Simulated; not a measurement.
This script for a run that restarts from a saved state of CdPd3, space group Pm-3m with the Python package of the program (0.2.0) holds a mistake.

The script, `restart_cdpd3.py`:
```python
"""Start a denser mesh for CdPd3 from a saved density."""

import dft as az
import numpy as np


def main() -> None:
    vectors = np.array([
        [3.996973, 0.0, 0.0],
        [0.0, 3.996973, 0.0],
        [0.0, 0.0, 3.996973],
    ])
    system = (
        az.Lattice.of(vectors)
        .atom("Cd", (0.0, 0.0, 0.0))
        .atom("Pd", (0.0, 0.5, 0.5))
        .atom("Pd", (0.5, 0.0, 0.5))
        .atom("Pd", (0.5, 0.5, 0.0))
    )

    setup = (
        system.calculation()
        .scf(tolerance=1e-07)
        .occupations("Marzari-Vanderbilt", width=0.15)
        .basis(45 * az.rydberg)
        .functional(az.Functional.R2SCAN)
    )
    coarse = setup.kpoints(*(3, 3, 3)).checkpoint(write="state").run(threads=1).report
    warm = setup.kpoints(*(6, 6, 6)).checkpoint(read="state").run(threads=1).report
    cold = setup.kpoints(*(6, 6, 6)).run(threads=1).report
    for label, summary in (("coarse", coarse), ("fine, from the saved density", warm), ("fine, fresh start", cold)):
        print(f"{label:30s} F = {summary['free_energy_ev']:.5f} eV  iterations {summary['n_iterations']}")


if __name__ == "__main__":
    main()
```

```console
$ python restart_cdpd3.py
Traceback (most recent call last):
  File "restart_cdpd3.py", line 36, in <module>
    main()
    ~~~~^^
  File "restart_cdpd3.py", line 25, in main
    .basis(45 * az.rydberg)
                ^^^^^^^^^^
  ...
dft.errors.NameNotExported: module 'dft' has no attribute 'rydberg'
$ echo $?
1
```
(Library frames cut from the traceback.)

What is wrong, and how is it mended?

The fault: the package has no unit of that spelling. Mended:

```diff
--- before
+++ after
@@ -24,3 +24,3 @@
         .occupations("Marzari-Vanderbilt", width=0.15)
-        .basis(45 * az.rydberg)
+        .basis(45 * az.Ry)
         .functional(az.Functional.R2SCAN)
```

With that change:

Output of `python restart_cdpd3.py`:
```text
coarse                         F = -29226.92809 eV  iterations 8
fine, from the saved density   F = -29226.51587 eV  iterations 7
fine, fresh start              F = -29226.51587 eV  iterations 8
```

Notes:
- Total energies depend on the potentials; only differences at equal settings carry meaning. A total without «per atom» is that of the cell as typed.
- This cell is a computed structure, which may not be the phase found in nature.
- Finished in 17 s on 1 thread of Arm Neoverse V2, on a shared host, peak memory 0.59 GiB.
